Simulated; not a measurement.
# Ga2AsP: the cost of one run

Program: an electronic-structure code. Level of theory: DFT PBEsol, scalar-relativistic, plane waves, PAW. These are calculated values, not measurements.

1 further run of the same task is left out (set aside as unsound or not needed).

## 1. The system as given

The structure is trigonal, space group R3m (No. 160). The conventional cell has a = 3.922 Å, b = 3.922 Å, c = 19.226 Å, α = 90.00°, β = 90.00°, γ = 120.00°. Around Ga (site symmetry 3m) lie 3 P at 2.39 Å and 1 As at 2.45 Å. Around Ga (site symmetry 3m) lie 1 P at 2.36 Å and 3 As at 2.42 Å. P (site symmetry 3m) has 4 Ga at 2.36 to 2.39 Å in its first shell of neighbours. As (site symmetry 3m) is surrounded by 4 Ga at 2.42 to 2.45 Å.

As a file:

```xyz
4
Lattice="1.9611 1.1322 6.4086 -1.9611 1.1322 6.4086 0.0000 -2.2645 6.4086" Properties=species:S:1:pos:R:3 pbc="T T T"
Ga    0.0000    0.0000   19.1779
Ga    0.0000    0.0000    9.6625
P     0.0000    0.0000   12.0183
As    0.0000    0.0000    2.3995
```

It goes back to an entry of the Materials Project, which need not be the stable form.

It is the result of an earlier relaxation at this level (volume 21.34 Å³/atom; gap on the mesh: 0.96 eV).

## 2. The reference cell

Reference values: F = -13040.8568 eV; pressure 0.00 GPa; largest force 0.005 eV/Å; gap on the mesh 0.95 eV. It was computed beforehand with the settings of the runs below.

## 3. The disturbance

Atom 4 moved 1.20 Å. Displacements in the unstrained cell, with the mean shift removed:

```
atom  ux (Å)  uy (Å)  uz (Å)
 Ga1  -0.025  -0.237   0.182
 Ga2  -0.025  -0.237   0.182
  P3  -0.025  -0.237   0.182
 As4   0.076   0.712  -0.546
```

## 4. The disturbed cell, one point

input.yaml

```yaml
crystal:
  lattice:
    - [1.9610798088, 1.1322299555, 6.408627689]
    - [-1.9610798088, 1.1322299555, 6.408627689]
    - [0.0, -2.264459911, 6.408627689]
  atoms:
    - { symbol: Ga, position: [0.9655847704, 0.9784953383, 1.0768081109] }
    - { symbol: Ga, position: [0.4706600266, 0.4835705945, 0.5818833671] }
    - { symbol: P, position: [0.593192336, 0.6061029039, 0.7044156765] }
    - { symbol: As, position: [0.220562857, 0.1818311533, -0.1131071644] }
basis:
  ecutwfc: 420
kpoints:
  mp_grid: { grid: [6, 6, 6] }
hamiltonian:
  xc: pbesol
scf:
  occupations: { method: gaussian, width: 0.05 }
output:
  forces: true
  stress: true
  eigenvalues: true
```

Run with:

```console
$ dft run input.yaml --threads 2 --pin off --max-ram 5120MiB --backend cpu --events-out ev --progress --plain --runs-dir out
```

Q: Estimate wall time and peak memory on 2 threads of Arm Neoverse V1, shared host.

About 15 s, with a peak of 0.48 GiB.
